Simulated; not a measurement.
**BGeNH (sextet): inputs that go wrong**

2 inputs are run for BGeNH (sextet) as typed; the log has to tell whether the result can be used and what must change.

Computed with an electronic-structure code, Gaussian basis. Level: the settings change from run to run.

21 further runs of the same task are left out: 8 that didn't finish, 13 set aside as unsound or not needed. Runs told in other sessions of the task aren't counted.

## 1. The geometry

The geometry is a PBE0/def2-TZVP stationary point (not a proven minimum) of the parent state, kept for this charge and spin. No spin-orbit coupling is included. The filled d shell of Ge may be among the frozen orbitals whatever the setting's name suggests.

4 atoms, charge 0, spin multiplicity 6.

Atoms are counted from 1 here; the program's logs count them from 0.

Bond lengths: B1–N2 1.364 Å, B1–H4 1.200 Å, N2–Ge3 1.892 Å. Angles: N2–B1–H4 121.9°, B1–N2–Ge3 179.3°.

## 2. Input 1

Input file in.yaml:

```yaml
crystal:
  periodic: [false, false, false]
  atoms:
    - {symbol: B, position_ang: [-0.000019, -0.303817, 0.981005]}
    - {symbol: N, position_ang: [0.000023, -0.228496, -0.380547]}
    - {symbol: Ge, position_ang: [-0.000002, -0.146228, -2.270355]}
    - {symbol: H, position_ang: [-0.000002, 0.678541, 1.669897]}
basis:
  gaussian: {orbitals: STO-3G}
magnetization: {spin_polarized: false, initial_magnetization: 5}
correlation: {active_space: {ras: {orbitals: [20, 5, 4], electrons: 65, max_holes: 2, max_particles: 2}, fixed_orbitals: true}}
accuracy: high
```

On the command line:

```console
$ dft run in.yaml --threads 1 --pin off --events-out ev --progress --plain --max-ram 2393MiB
```

Output:

```text
Functional definition: HF
  name "HF"
  cite "Fock, Z. Phys. 61, 126 (1930) doi:10.1007/BF01340294"
  parent pbe
  exchange = exact_x
  correlation = 0
423 factors; integrals over basis functions are off by at most 4.5e-9 eV
mean field evaluation 1: about -57962.0798 eV, gradient 1.5e1 eV
mean field evaluation 2: about -57962.1587 eV, gradient 1.5e1 eV
mean field evaluation 4: about -57964.0751 eV, gradient 2.0e0 eV
mean field evaluation 8: about -57964.1419 eV, gradient 5.5e-1 eV
mean field evaluation 16: about -57965.3804 eV, gradient 3.2e-2 eV
mean field evaluation 32: about -57964.1763 eV, gradient 6.4e-2 eV
mean field evaluation 64: about -57964.1387 eV, gradient 6.8e0 eV
mean field -57965.37766747 eV, -2130.1883389354 hartree, gradient 8.1e-9 eV, S^2 8.750000; 8 other end points of the search recorded, 0 dependent functions left out
reference -57965.37766747 eV, -2130.1883389354 hartree; 25, 20 occupied and 4, 9 virtual orbitals, 423 factors
Error: 65 electrons in 29 orbitals form no window around the highest filled level of the reference
```

Wall time 0.88 s (1 thread of Arm Neoverse V1, shared host).

**Diagnosis.** The run stopped with an error. The electron count of the restricted space is wrong. Cure: count the correlated electrons again.

## 3. Input 2

Input file in.yaml:

```yaml
crystal:
  periodic: [false, false, false]
  atoms:
    - {symbol: B, position_ang: [-0.000019, -0.303817, 0.981005]}
    - {symbol: N, position_ang: [0.000023, -0.228496, -0.380547]}
    - {symbol: Ge, position_ang: [-0.000002, -0.146228, -2.270355]}
    - {symbol: H, position_ang: [-0.000002, 0.678541, 1.669897]}
basis:
  gaussian: {orbitals: 6-31G}
magnetization: {spin_polarized: false, initial_magnetization: 5}
hamiltonian: {xc: pbe0}
correlation: {active_space: {window: {electrons: 7, orbitals: 7}}}
```

Launched as before.

Output:

```text
Error: invalid value for `correlation.active_space`: it starts from restricted Hartree–Fock orbitals; set hamiltonian.xc: hf without magnetization.spin_polarized
```

Run time: 0.03 s. Hardware: 1 thread of Arm Neoverse V1, shared host.

What is wrong: The run was refused. An active space is asked on a functional's orbitals. Cure: start from Hartree-Fock.

## 4. How the runs ended

```tsv
input	level	ended	cause	time
1	CISD/STO-3G	stopped by an error	the electron count of the restricted space is wrong	0.88 s
2	CASSCF(7,7)/6-31G	refused	an active space is asked on a functional's orbitals	0.03 s
```

1 stopped by an error, 1 refused.
